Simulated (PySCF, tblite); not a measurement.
# (GeH3)2PPF2: geometry, infrared bands and NMR shifts

Aim: predict the infrared bands and NMR shifts of (GeH3)2PPF2 (`FP(F)[P]([GeH3])[GeH3]`).

Computed with tblite 0.8.0 and PySCF 2.14.0, with density-fitted response routines of our own, on a single molecule in the gas phase. Atoms count from 0, in the outputs and in this text.

**Experimental background.**

From George Maxwell Hunter, The Preparation and Properties of Some Difluorophosphites, PhD thesis, University of Edinburgh, 1981, for a solution: ³¹P shift of P1 against 85 % H3PO4 291 ppm; ³¹P shift of P3 against 85 % H3PO4 -192 ppm.

The runs below are set against these values where they give the same quantity.

### Step 1. The molecule as given

12 atoms, charge 0, multiplicity 1; geometry from: force field or distance geometry start.

Bonds of the start (Å): F0–P1 1.70, P1–F2 1.72, P1–P3 2.16, P3–Ge4 2.25, P3–Ge5 2.25, Ge4–H6 1.57, Ge4–H7 1.54, Ge4–H8 1.54, Ge5–H9 1.55, Ge5–H10 1.56, Ge5–H11 1.54.

### Step 2. Relaxing the molecule with GFN2-xTB

The job: settings as JSON, then the geometry in Å.

```
{"job": {"kind": "relax", "xc": "GFN2-xTB", "basis": "xTB"}, "charge": 0, "multiplicity": 1}
F      0.574200    -3.097200     1.056100
P      1.334900    -1.948900     0.057800
F      2.964200    -1.633500     0.513400
P      0.160100    -0.221900    -0.478100
Ge    -2.057300    -0.403900    -0.152100
Ge     1.059600     1.770300     0.043600
H     -2.772700     0.214600    -1.406700
H     -2.592800     0.365600     1.067800
H     -2.499100    -1.876700    -0.015600
H     -0.014400     2.773000     0.550900
H      1.638700     2.353300    -1.281500
H      2.205800     1.704600     1.077300
```

The run is started by

```bash
OMP_NUM_THREADS=1 python probes_run.py task.json out
```

This one command runs all jobs of the session in turn.

Output:

```text
step      E/eV     max force
  0    -583.38639    3.516
  1    -583.68800    2.767
  2    -584.26461    1.467
  3    -584.35584    1.282
  4    -584.62569    1.550
  5    -584.67598    0.811
  6    -584.71670    0.602
  7    -584.75277    0.596
  8    -584.77819    0.631
  9    -584.82657    0.643
 10    -584.85486    0.508
 11    -584.87981    0.474
 12    -584.90503    0.444
 13    -584.93753    0.672
 14    -584.97411    0.823
 15    -585.01829    0.784
 16    -585.07189    0.658
 17    -585.11161    0.408
 18    -585.13474    0.514
 19    -585.15732    0.580
 20    -585.17593    0.456
 21    -585.20148    0.435
 22    -585.22403    0.341
 23    -585.24032    0.497
 24    -585.25052    0.407
 25    -585.26028    0.258
 26    -585.26855    0.327
 27    -585.27585    0.272
 28    -585.28067    0.198
 29    -585.28577    0.186
 30    -585.29232    0.224
 31    -585.29927    0.224
 32    -585.30484    0.199
 33    -585.30888    0.136
 34    -585.31175    0.134
 35    -585.31454    0.147
 36    -585.31868    0.190
 37    -585.32442    0.242
 38    -585.33152    0.241
 39    -585.33933    0.233
 40    -585.34704    0.226
 41    -585.35286    0.239
 42    -585.35849    0.327
 43    -585.36456    0.207
 44    -585.37271    0.155
 45    -585.37813    0.219
 46    -585.38684    0.242
 47    -585.39414    0.321
 48    -585.39896    0.325
 49    -585.40475    0.219
 50    -585.40900    0.185
 51    -585.41332    0.248
 52    -585.41662    0.228
 53    -585.41987    0.201
 54    -585.42354    0.148
 55    -585.42756    0.238
 56    -585.43166    0.207
 57    -585.43412    0.125
 58    -585.43553    0.089
 59    -585.43603    0.087
 60    -585.43692    0.077
 61    -585.43805    0.077
 62    -585.43985    0.093
 63    -585.44127    0.071
 64    -585.44191    0.037
 65    -585.44213    0.041
 66    -585.44231    0.041
 67    -585.44262    0.052
 68    -585.44306    0.072
 69    -585.44350    0.049
 70    -585.44375    0.027
 71    -585.44387    0.032
 72    -585.44396    0.033
 73    -585.44412    0.043
 74    -585.44439    0.053
 75    -585.44481    0.069
 76    -585.44524    0.058
 77    -585.44549    0.028
 78    -585.44557    0.027
 79    -585.44562    0.025
 80    -585.44571    0.029
 81    -585.44588    0.046
 82    -585.44617    0.057
 83    -585.44646    0.045
 84    -585.44661    0.027
 85    -585.44670    0.029
 86    -585.44677    0.031
 87    -585.44694    0.046
 88    -585.44731    0.073
 89    -585.44808    0.108
 90    -585.44927    0.135
 91    -585.45058    0.116
 92    -585.45198    0.098
 93    -585.45310    0.099
 94    -585.45478    0.143
 95    -585.45454    0.250
 96    -585.46135    0.233
 97    -585.46684    0.223
 98    -585.46439    0.271
 99    -585.47471    0.072
100    -585.47668    0.054
101    -585.47709    0.149
102    -585.47865    0.067
103    -585.47903    0.054
104    -585.48029    0.066
105    -585.48134    0.083
106    -585.48242    0.079
107    -585.48328    0.075
108    -585.48376    0.075
109    -585.48395    0.048
110    -585.48430    0.047
111    -585.48472    0.058
112    -585.48509    0.054
113    -585.48540    0.048
114    -585.48563    0.023
115    -585.48574    0.025
116    -585.48579    0.019
117    -585.48586    0.020
118    -585.48609    0.035
119    -585.48647    0.062
120    -585.48708    0.084
121    -585.48794    0.083
122    -585.48890    0.080
123    -585.48978    0.082
124    -585.49052    0.106
125    -585.49136    0.135
126    -585.49182    0.164
127    -585.49297    0.083
128    -585.49379    0.067
129    -585.49481    0.062
130    -585.49568    0.079
131    -585.49699    0.077
132    -585.49825    0.055
133    -585.49896    0.070
134    -585.49948    0.067
135    -585.49991    0.054
136    -585.50061    0.050
137    -585.50105    0.046
138    -585.50156    0.053
139    -585.50199    0.043
140    -585.50224    0.030
141    -585.50240    0.030
142    -585.50248    0.020
143    -585.50257    0.017
144    -585.50263    0.020
145    -585.50270    0.021
146    -585.50277    0.023
147    -585.50284    0.024
148    -585.50294    0.024
149    -585.50307    0.027
150    -585.50325    0.028
151    -585.50340    0.022
152    -585.50353    0.029
153    -585.50362    0.028
154    -585.50370    0.026
155    -585.50378    0.028
156    -585.50391    0.030
157    -585.50412    0.037
158    -585.50435    0.045
159    -585.50465    0.047
160    -585.50498    0.051
161    -585.50545    0.042
162    -585.50423    0.292
163    -585.50623    0.055
164    -585.50678    0.046
165    -585.49843    0.632
166    -585.50729    0.030
167    -585.50762    0.028
168    -585.50104    0.611
169    -585.50817    0.019
170    -585.50860    0.025
171    -585.50203    0.615
172    -585.50915    0.028
173    -585.50960    0.035
174    -585.50221    0.645
175    -585.51015    0.040
176    -585.51057    0.052
177    -585.50319    0.641
178    -585.51115    0.054
179    -585.51157    0.064
180    -585.50447    0.625
181    -585.51216    0.065
182    -585.51257    0.074
183    -585.50634    0.600
184    -585.51321    0.074
185    -585.51366    0.083
186    -585.50665    0.631
187    -585.51438    0.085
188    -585.51491    0.090
189    -585.50751    0.679
190    -585.51588    0.085
191    -585.51662    0.098
192    -585.51086    0.680
193    -585.51815    0.105
194    -585.51925    0.120
195    -585.51292    0.751
196    -585.52155    0.123
197    -585.52314    0.142
198    -585.51754    0.819
199    -585.52692    0.138
200    -585.52920    0.179
201    -585.52629    0.800
202    -585.53510    0.182
203    -585.53824    0.189
204    -585.54141    0.659
205    -585.54830    0.162
206    -585.55224    0.142
207    -585.55342    0.614
208    -585.56014    0.127
209    -585.56309    0.088
210    -585.56257    0.525
211    -585.56749    0.071
212    -585.56959    0.085
213    -585.57338    0.426
214    -585.57871    0.073
215    -585.58312    0.114
216    -585.58430    0.393
217    -585.58944    0.159
218    -585.59100    0.108
219    -585.59210    0.184
220    -585.59356    0.088
221    -585.59470    0.062
222    -585.59591    0.053
223    -585.59654    0.069
224    -585.59735    0.126
225    -585.59823    0.127
226    -585.59923    0.080
227    -585.59973    0.056
228    -585.60021    0.063
229    -585.60059    0.100
230    -585.60107    0.072
231    -585.60192    0.068
232    -585.60291    0.071
233    -585.60346    0.053
234    -585.60384    0.040
235    -585.60394    0.072
236    -585.60420    0.038
237    -585.60430    0.023
238    -585.60443    0.020
239    -585.60450    0.018
240    -585.60455    0.012
241    -585.60456    0.011
242    -585.60457    0.009
```

Along the way: (not every step is listed)

| step | energy from step 0 (eV) | largest force (eV/Å) |
| --- | --- | --- |
| 0 | 0.0000 | 3.5158 |
| 1 | -0.3016 | 2.7673 |
| 2 | -0.8782 | 1.4673 |
| 3 | -0.9694 | 1.2818 |
| 4 | -1.2393 | 1.5504 |
| 5 | -1.2896 | 0.8109 |
| 6 | -1.3303 | 0.6020 |
| 7 | -1.3664 | 0.5960 |
| 8 | -1.3918 | 0.6310 |
| 30 | -1.9059 | 0.2243 |
| 52 | -2.0302 | 0.2283 |
| 74 | -2.0580 | 0.0532 |
| 96 | -2.0750 | 0.2326 |
| 118 | -2.0997 | 0.0354 |
| 140 | -2.1159 | 0.0302 |
| 162 | -2.1178 | 0.2920 |
| 184 | -2.1268 | 0.0736 |
| 206 | -2.1658 | 0.1424 |
| 228 | -2.2138 | 0.0633 |
| 237 | -2.2179 | 0.0234 |
| 238 | -2.2180 | 0.0195 |
| 239 | -2.2181 | 0.0185 |
| 240 | -2.2182 | 0.0118 |
| 241 | -2.2182 | 0.0107 |
| 242 | -2.2182 | 0.0089 |

Close pairs (by a distance rule), those that changed most:

| bond | before (Å) | after (Å) | change (Å) |
| --- | --- | --- | --- |
| P1–F2 | 1.721 | 1.617 | -0.104 |
| F0–P1 | 1.701 | 1.617 | -0.084 |
| Ge4–H6 | 1.571 | 1.500 | -0.072 |
| P3–Ge5 | 2.247 | 2.313 | +0.066 |
| P3–Ge4 | 2.249 | 2.314 | +0.065 |
| Ge5–H10 | 1.559 | 1.499 | -0.060 |
| Ge5–H9 | 1.554 | 1.504 | -0.051 |
| Ge5–H11 | 1.545 | 1.499 | -0.046 |

The next job starts from the end point, and lists it.

### Step 3. Infrared spectrum with GFN2-xTB

The job: settings as JSON, then the geometry in Å.

```
{"job": {"kind": "ir", "xc": "GFN2-xTB", "basis": "xTB"}, "charge": 0, "multiplicity": 1}
F      2.439769    -1.326087     1.245908
P      0.825613    -1.289141     1.161863
F      0.689467    -2.845726     0.745220
P      0.645592    -0.429261    -0.827775
Ge    -1.655011    -0.548695    -0.612943
Ge     0.862885     1.670499     0.118785
H     -2.319642     0.298529    -1.656505
H     -2.200884    -0.115781     0.719893
H     -2.104795    -1.961000    -0.835241
H      0.071602     1.895292     1.377420
H      0.444668     2.728745    -0.857724
H      2.301935     1.921940     0.453950
```

Output:

```text
mode    cm-1     km/mol
  1      29.7      0.44
  2      61.9      0.02
  3      67.5      0.18
  4      81.7      0.08
  5      83.7      0.04
  6     100.5      1.13
  7     200.3      1.50
  8     228.4      7.30
  9     327.8      4.00
 10     358.3      1.70
 11     373.2      2.53
 12     422.7     29.30
 13     437.2     40.53
 14     449.9     16.59
 15     482.7     46.47
 16     533.5    109.05
 17     697.1      9.99
 18     743.7     78.04
 19     744.8    904.87
 20     767.0    509.16
 21     844.4    102.77
 22     847.8     11.35
 23     851.6    142.39
 24     854.6    199.52
 25    1921.5     74.96
 26    1923.2    109.31
 27    2010.5    194.37
 28    2024.6    549.88
 29    2036.1    212.41
 30    2048.7    512.11
```

The strongest bands and the atoms that carry them (share of the mass-weighted mode):

| cm⁻¹ | km/mol | atoms |
| --- | --- | --- |
| 745 | 904.9 | H10 16 %, H6 16 %, H9 16 %, H7 15 % |
| 767 | 509.2 | H11 17 %, H8 17 %, H10 15 %, H6 15 % |
| 852 | 142.4 | H10 22 %, H9 22 %, H7 21 %, H6 21 % |
| 855 | 199.5 | H11 28 %, H8 25 %, H9 12 %, H10 12 % |
| 2010 | 194.4 | H7 21 %, H6 21 %, H9 18 %, H10 17 % |
| 2025 | 549.9 | H9 25 %, H7 21 %, H10 18 %, H6 16 % |
| 2036 | 212.4 | H8 30 %, H11 29 %, H10 20 %, H6 19 % |
| 2049 | 512.1 | H11 29 %, H8 29 %, H10 21 %, H6 20 % |

### Step 4. NMR shieldings: PBE0/pcSseg-1

Settings changed since step 3:

```diff
@@ -1,2 +1,2 @@
-{"job": {"kind": "ir", "xc": "GFN2-xTB", "basis": "xTB"}, "charge": 0, "multiplicity": 1}
+{"job": {"kind": "nmr", "xc": "PBE0", "basis": "pcSseg-1"}, "charge": 0, "multiplicity": 1}
 F      2.439769    -1.326087     1.245908
```

Method: GIAO PBE0/pcSseg-1 NMR shielding, non-relativistic, gas phase.

Output:

```text
coarse grid: 53088 points
cycle   1  E = -5038.4486053738  dE = -7.684e-01  |g| = 1.364e+00  |ddm| = 3.598e+00
cycle   2  E = -5038.2747357191  dE =  1.739e-01  |g| = 1.658e+00  |ddm| = 1.602e+00
cycle   3  E = -5038.5902058782  dE = -3.155e-01  |g| = 2.675e-01  |ddm| = 1.127e+00
cycle   4  E = -5038.6010611467  dE = -1.086e-02  |g| = 7.606e-02  |ddm| = 2.061e-01
cycle   5  E = -5038.6016130990  dE = -5.520e-04  |g| = 9.164e-03  |ddm| = 4.295e-02
cycle   6  E = -5038.6016296321  dE = -1.653e-05  |g| = 3.153e-03  |ddm| = 1.614e-02
cycle   7  E = -5038.6016330372  dE = -3.405e-06  |g| = 9.275e-04  |ddm| = 6.426e-03
final grid: 105368 points
cycle   8  E = -5038.6015691436  dE =  1.855e-07  |g| = 1.287e-03  |ddm| = 4.153e-03
cycle   9  E = -5038.6015685433  dE =  6.003e-07  |g| = 1.847e-03  |ddm| = 4.945e-03
cycle  10  E = -5038.6015696946  dE = -1.151e-06  |g| = 9.682e-05  |ddm| = 2.928e-03
cycle  11  E = -5038.6015696964  dE = -1.795e-09  |g| = 1.278e-05  |ddm| = 9.276e-05
cycle  12  E = -5038.6015696964  dE = -4.547e-12  |g| = 4.352e-06  |ddm| = 1.630e-05
converged SCF energy = -5038.6015696964

GIAO shielding tensors (ppm)
atom      isotropic    diamagn.    paramagn.     s11        s22        s33       span
  0 F      257.046     472.421    -215.375     95.433    232.861    442.843    347.410
  1 P      -14.697     959.440    -974.137   -246.813    -34.419    237.141    483.954
  2 F      257.000     472.549    -215.549     95.325    232.149    443.525    348.200
  3 P      532.947     967.721    -434.773    406.061    520.470    672.311    266.250
  4 Ge    1590.715    2757.699   -1166.985   1486.254   1588.277   1697.612    211.358
  5 Ge    1590.798    2757.665   -1166.867   1486.285   1588.016   1698.093    211.808
  6 H       27.869      29.360      -1.490     20.820     22.712     40.077     19.257
  7 H       27.864      28.945      -1.081     20.978     23.865     38.750     17.771
  8 H       27.956      29.345      -1.388     20.190     22.698     40.981     20.791
  9 H       27.869      28.933      -1.063     20.959     23.882     38.768     17.809
 10 H       27.870      29.340      -1.470     20.833     22.692     40.085     19.252
 11 H       27.959      29.322      -1.363     20.199     22.702     40.977     20.778
```

It took 25 s on 1 thread, shared host.

The references, computed at this level on geometries of the same kind, shield at (ppm): ¹H TMS 31.72, ¹⁹F CFCl3 170.9, ³¹P H3PO4 318.4, ⁷³Ge GeMe4 1331. Their shielding less the atom's gives the shift. The references are single molecules in the gas phase, so shifts against H2O, NH3, PH3, H3PO4 or CFCl3 are not on the usual liquid scales and can be off by tens of ppm. Atoms listed in one row are averaged.

| atoms | environment | σ (ppm) | δ (ppm) | measured |
| --- | --- | --- | --- | --- |
| H6, H7, H8, H9, H10, H11 | hydrogen on a germanium bonded to P | 27.90 | 3.82 | – |
| F0, F2 | fluorine bonded to P | 257.0 | -86.1 | – |
| P1 | phosphorus bonded to 2 F, P | -14.7 | 333.1 | 291.0 |
| P3 | phosphorus bonded to 2 Ge, P | 532.9 | -214.6 | -192.0 |
| Ge4, Ge5 | germanium bonded to P, 3 H | 1591 | -260 | – |

Measured data from: solution; George Maxwell Hunter, The Preparation and Properties of Some Difluorophosphites, PhD thesis, University of Edinburgh, 1981, against 85 % H3PO4.

Charges from the same density, by scheme (e):

| atoms | Mulliken | IAO | Hirshfeld | ESP fit |
| --- | --- | --- | --- | --- |
| F0, F2 | -0.39 | -0.48 | -0.16 | -0.11 |
| P1 | 0.88 | 0.97 | 0.29 | 0.14 |
| P3 | -0.20 | -0.19 | -0.06 | -0.16 |
| Ge4, Ge5 | -0.05 | 0.29 | 0.23 | 0.23 |

Mayer bond orders: F0–P1 0.88, P1–F2 0.87, P1–P3 0.92, P3–Ge4 0.90, P3–Ge5 0.90.

### Step 5. Summary of results

| quantity | value |
| --- | --- |
| strongest single infrared mode (GFN2-xTB) | 745 cm⁻¹, 905 km/mol |
| zero-point energy (GFN2-xTB) | 32.2 kcal/mol |
| ¹H shifts against TMS (PBE0/pcSseg-1, means over atoms taken as alike) | 3.82 ppm |
| ¹⁹F shifts against CFCl3 (PBE0/pcSseg-1, means over atoms taken as alike) | -86.1 ppm |
| ³¹P shifts against H3PO4 (PBE0/pcSseg-1) | 333.1, -214.6 ppm |
| ⁷³Ge shifts against GeMe4 (PBE0/pcSseg-1, means over atoms taken as alike) | -260 ppm |
| measured, and computed on the same scale | P1 δ 291.0, 333.1; P3 δ -192.0, -214.6 ppm |

The optimisation took 242 steps and gained 2.218 eV; among the close pairs (by a distance rule), P1–F2 changed most, from 1.721 to 1.617 Å. All 30 modes are real, so the xTB geometry is a minimum. GFN2-xTB is a fitted tight-binding method: band positions and strengths are rough. Its intensities can rank the bands wrongly. At PBE0/pcSseg-1: Shielding is most anisotropic at P1 (span 484 ppm, paramagnetic term -974 ppm). Against the measured ³¹P shifts the unscaled results are off by 32.3 ppm on average (signed mean +9.7, 2 signals). Vibration, temperature and solvent are missing from the calculation, and it holds one conformer, so part of the miss against the measured shifts is not the functional's. Spin-orbit coupling is left out, which matters for shieldings and couplings at and beside the heavy atoms.
